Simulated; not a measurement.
# Ag2PdO2 (Immm): one cell, many starting occupations

Task: map the metastable states of Ag2PdO2 (Immm) by varying the start. Cell and atoms stay fixed.

Program: an electronic-structure code. Level of theory: DFT r²SCAN+U (U_eff = 2.5 eV on Pd d), plane waves, PAW. These are calculated values, not measurements.

**1. The structure to begin with**

Symmetry: Immm, No. 71, orthorhombic system. The conventional cell has a = 3.008 Å, b = 4.555 Å, c = 9.898 Å, α = 90.00°, β = 90.00°, γ = 90.00°. Ag (site symmetry mm2) is surrounded by 2 O at 2.28 Å. Pd (site symmetry mmm) has 4 O at 2.03 Å as nearest neighbours. Around O (site symmetry mm2) lie 2 Pd at 2.03 Å and 2 Ag at 2.28 Å.

Coordinates:

```
CELL_PARAMETERS angstrom
-1.50402 2.27762 4.94885
1.50402 -2.27762 4.94885
1.50402 2.27762 -4.94885
ATOMIC_POSITIONS crystal
Ag 0.35758 0.35758 0.00000
Ag 0.64242 0.64242 0.00000
Pd 0.00000 0.00000 0.00000
O 0.86270 0.36270 0.50000
O 0.13730 0.63730 0.50000
```

Magnetic order typed: ferromagnetic.

The runs: from atoms, symmetry kept, no search; natural orbitals of the symmetric run, filled by rank; random orbitals: single harmonics, first filling; random orbitals: fully mixed, first filling; random orbitals: drawn by pairs, first filling; from atoms, default search.

**2. From atoms, symmetry kept, no search**

The input, input.yaml:

```yaml
crystal:
  lattice:
    - [-1.50401966, 2.27761949, 4.94884889]
    - [1.50401966, -2.27761949, 4.94884889]
    - [1.50401966, 2.27761949, -4.94884889]
  atoms:
    - { symbol: Ag, position: [0.35758, 0.35758, 0.0] }
    - { symbol: Ag, position: [0.64242, 0.64242, 0.0] }
    - { symbol: Pd, position: [0.0, 0.0, 0.0], spin: 2.0 }
    - { symbol: O, position: [0.8627, 0.3627, 0.5] }
    - { symbol: O, position: [0.1373, 0.6373, 0.5] }
basis:
  ecutwfc: 500
  ecutrho_ratio: 4
kpoints:
  mp_grid: { grid: [7, 7, 7] }
hamiltonian:
  xc: r2scan
  hubbard: { sites: [{ site: 2, l: d, u_eff: 2.5 }] }
scf:
  occupations: { method: gaussian, width: 0.05 }
  lower_state_search: "off"
  max_iter: 150
output:
  forces: true
  stress: true
  eigenvalues: true
  populations: true
  hubbard: { sites: [{ site: 2, l: d }] }
magnetization:
  spin_polarized: true
```

Run with:

```console
$ dft run input.yaml --threads 4 --pin off --max-ram 6144MiB --backend cpu --events-out ev --progress --plain --runs-dir out
```

Output, shortened:

```text
Warning: RAYON_NUM_THREADS=4 ignored (pool sized by the plan → 4); use --threads N
[...]
Ag: projections on atomic orbitals take those of the free atom [Ar 3d10] 4s2 4p6 4d10 5s1, of charge +0.00 (hamiltonian.pseudopotentials.projection_atoms); the dataset's partial waves leave at most 1.2e-5 of an orbital's norm unspanned inside its sphere
Pd: projections on atomic orbitals take those of the free atom [Ar 3d10] 4s2 4p6 4d10, of charge +0.00 (hamiltonian.pseudopotentials.projection_atoms); the dataset's partial waves leave at most 1.0e-5 of an orbital's norm unspanned inside its sphere
O: projections on atomic orbitals take those of the free atom [He] 2s2 2p4, of charge +0.00 (hamiltonian.pseudopotentials.projection_atoms); the dataset's partial waves leave at most 1.9e-8 of an orbital's norm unspanned inside its sphere
[...]
Pseudopotentials: kind: paw
[...]
WARN: the starting moments were not kept: the SCF closed with an absolute magnetisation of 6.8e-6 μB, where they sum to 2 μB in size (1 site). That is at most 0.1 of that sum. Measured as dr2_m measures the in/out step, that magnetisation stands 8.0e-12 eV from none, at or under the [...]
  P = ⅓ Tr σ = 1.7637 GPa (17.637 kbar)
--- Band table (eV; the first three rows and the last of 128) ---
[...]
Occupation matrices written to <dir>
--- Löwdin populations: 5 sites ---
  site symbol       q [e]    m [muB]
     0     Ag     18.4525    -0.0000
     1     Ag     18.4525    -0.0000
     2     Pd     16.7508     0.0000
     3      O      6.9683     0.0000
     4      O      6.9683     0.0000
  spilling = 0.005994 (of n_electrons = 68.000000)
--- Occupation matrices: 1 shell (run DFT+U table (all-electron-ortho-atomic); ε = 4.27e-4) ---
  Pd2 d_4D: site group D2h (mmm)
  Pd2 d_4D up     Tr n = 4.3763  λ = 0.491 0.902 0.991 0.996 0.997  [xz 1.00 B2g(1.00) | x2-y2 0.83 Ag(1.00) | z2 0.83 Ag(1.00) | xy 1.00 B1g(1.00) | yz 1.00 B3g(1.00)]
  Pd2 d_4D dn     Tr n = 4.3763  λ = 0.491 0.902 0.991 0.996 0.997  [xz 1.00 B2g(1.00) | x2-y2 0.83 Ag(1.00) | z2 0.83 Ag(1.00) | xy 1.00 B1g(1.00) | yz 1.00 B3g(1.00)]
  Tr n, λ and their labels are of the run-group-symmetrised matrices; stabiliser: 16 of 16 elements of G0×{1,Θ} (closed), max defect 1.0e-6 at τ = 9.1e-5
```

Wall time 29 s (4 threads of Intel Xeon Platinum 8488C (Sapphire Rapids), shared host); peak memory 0.96 GiB.

It ends with a gap on the mesh of 0.27 eV, pressure 1.8 GPa, no moment over 0.05 μB in any sphere, largest force component 0.48 eV/Å, 8 symmetry operations imposed.

How the shells are filled (orbitals counted by the eigenvalues of the occupation matrices):

| shell | channel | electrons | over 0.8 | 0.2 to 0.8 | under 0.2 |
| --- | --- | --- | --- | --- | --- |
| Pd 4d (atom 3) | up | 4.38 | 4 | 1 | 0 |
| Pd 4d (atom 3) | down | 4.38 | 4 | 1 | 0 |

**3. Natural orbitals of the symmetric run, filled by rank**

input.yaml: that of step 2 with these lines changed.

```diff
@@ -18,3 +18,21 @@
   xc: r2scan
-  hubbard: { sites: [{ site: 2, l: d, u_eff: 2.5 }] }
+  hubbard:
+    sites:
+      - { site: 2, l: d, u_eff: 2.5, starting_ns: [{ spin: up, occupation_matrix: s2up }, { spin: down, occupation_matrix: s2down }] }
+    occupation_matrices:
+      s2up:
+        matrix:
+          - [0.97, 0.0, 0.0, 0.0, 0.0]
+          - [0.0, 0.97, 0.0, 0.0, 0.0]
+          - [0.0, 0.0, 0.97, 0.0, 0.0]
+          - [0.0, 0.0, 0.0, 0.97, 0.0]
+          - [0.0, 0.0, 0.0, 0.0, 0.97]
+      s2down:
+        matrix:
+          - [0.80709, 0.0, 0.0, -0.35808, 0.0]
+          - [0.0, 0.02, 0.0, 0.0, 0.0]
+          - [0.0, 0.0, 0.97, 0.0, 0.0]
+          - [-0.35808, 0.0, 0.0, 0.18291, 0.0]
+          - [0.0, 0.0, 0.0, 0.0, 0.97]
+    ns_hold: { iters: 10 }
 scf:
@@ -29,2 +47,6 @@
   hubbard: { sites: [{ site: 2, l: d }] }
+  write_density: true
+  write_potential: true
+  elf: true
+  volumetric_format: npy
 magnetization:
```

The typed matrices put 0.97 on the chosen orbitals and 0.02 on the others, and are held for 10 cycles.

Run with:

```console
$ dft run input.yaml --threads 4 --pin off --max-ram 6144MiB --backend cpu --events-out ev --progress --plain --runs-dir out
```

Output, shortened:

```text
Warning: RAYON_NUM_THREADS=4 ignored (pool sized by the plan → 4); use --threads N
Ag: projections on atomic orbitals take those of the free atom [Ar 3d10] 4s2 4p6 4d10 5s1, of charge +0.00 (hamiltonian.pseudopotentials.projection_atoms); the dataset's partial waves leave at most 1.2e-5 of an orbital's norm unspanned inside its sphere
Pd: projections on atomic orbitals take those of the free atom [Ar 3d10] 4s2 4p6 4d10, of charge +0.00 (hamiltonian.pseudopotentials.projection_atoms); the dataset's partial waves leave at most 1.0e-5 of an orbital's norm unspanned inside its sphere
[...]
WARN: the starting moments were not kept: the SCF closed with an absolute magnetisation of 9.3e-6 μB, where they sum to 2 μB in size (1 site). That is at most 0.1 of that sum. Measured as dr2_m measures the in/out step, that magnetisation stands 1.6e-11 eV from none, at or under the [...]
  Pd2 d_4D dn     Tr n = 4.3763  λ = 0.491 0.902 0.991 0.996 0.997  [xz 1.00 B2g(1.00) | x2-y2 0.83 Ag(1.00) | z2 0.83 Ag(1.00) | xy 1.00 B1g(1.00) | yz 1.00 B3g(1.00)]
  specified occupation → Pd2 d_4D up: matrix, ‖Δ‖_F = 0.4860, Tr Δ = +0.4737, displaced = 0.3105, d_λ = 0.4860; orbital distance = 0.0000
  specified occupation → Pd2 d_4D dn: matrix, ‖Δ‖_F = 1.0006, Tr Δ = -1.4263, displaced = 0.7131, d_λ = 1.0006; orbital distance = 0.0022
  Tr n, λ and their labels are of the run-group-symmetrised matrices; stabiliser: 16 of 16 elements of G0×{1,Θ} (closed), max defect 1.2e-6 at τ = 9.3e-5
```

Run time: 33 s. Hardware: 4 threads of Intel Xeon Platinum 8488C (Sapphire Rapids), shared host; peak memory 1.2 GiB.

End state: a gap on the mesh of 0.27 eV, pressure 1.8 GPa, no moment over 0.05 μB in any sphere, largest force component 0.48 eV/Å, 8 symmetry operations imposed. The program reports that the typed filling wasn't kept.

How the shells are filled (orbitals counted by the eigenvalues of the occupation matrices):

| shell | channel | electrons | over 0.8 | 0.2 to 0.8 | under 0.2 |
| --- | --- | --- | --- | --- | --- |
| Pd 4d (atom 3) | up | 4.38 | 4 | 1 | 0 |
| Pd 4d (atom 3) | down | 4.38 | 4 | 1 | 0 |

The maps below are laid out on this run's own conventional cell (a, b, c = 3.008, 4.555, 9.898 Å).

Density in a lattice plane of the grid's cell (edges 3.01 and 9.90 Å, at 0.000 of the third edge), which holds Ag and Pd and O.

Ten even steps from ' ' (0.06 e/Å³) to '@' (19.56 e/Å³):
```
==::          ::
      ..::..    
      ::--::    
                
                
--..          ..
@@**..      ..**
++--          --
                
                
                
++--          --
@@**..      ..**
--..          ..
                
                
      ::--::    
      ..::..    
==::          ::
##++..      ..++
```
Columns run along the first of these edges and rows up along the second, over one cell in 8 and 20 even steps from the bottom left corner. Atoms in the plane (fractional): Ag at (0.00, 0.36), Ag at (0.00, 0.64), Pd at (0.00, 0.00), O at (0.50, 0.86), O at (0.50, 0.14).

ELF in the same plane.

Ten even steps from ' ' (0.04) to '@' (0.85):
```
**==..--++--..==
--..**@@##@@**..
  ..%%%%==%%%%..
    ==@@@@@@==  
::..  ..--..  ..
****--..  ..--++
@@##++::  ::++##
##**==..  ..==**
----::..  ..::--
....          ..
----::..  ..::--
##**==..  ..==**
@@##++::  ::++##
**++--..  ..--**
::..  ..--..  ..
    ==@@@@@@==  
  ..%%%%==%%%%..
--..**@@##@@**..
**==..--++--..==
::++**..  ..**++
```
Columns run along the first of these edges and rows up along the second, over one cell in 8 and 20 even steps from the bottom left corner. Atoms in the plane (fractional): Ag at (0.00, 0.36), Ag at (0.00, 0.64), Pd at (0.00, 0.00), O at (0.50, 0.86), O at (0.50, 0.14).

Both are smooth fields of the valence electrons: close to the nuclei they are not physical.

Maxima of ELF outside the ion cores: 0.85 in the shell around O, 0.6 Å from O; 0.82 on the O–Pd line, 0.7 Å from O.

[end of part 1 of 3]
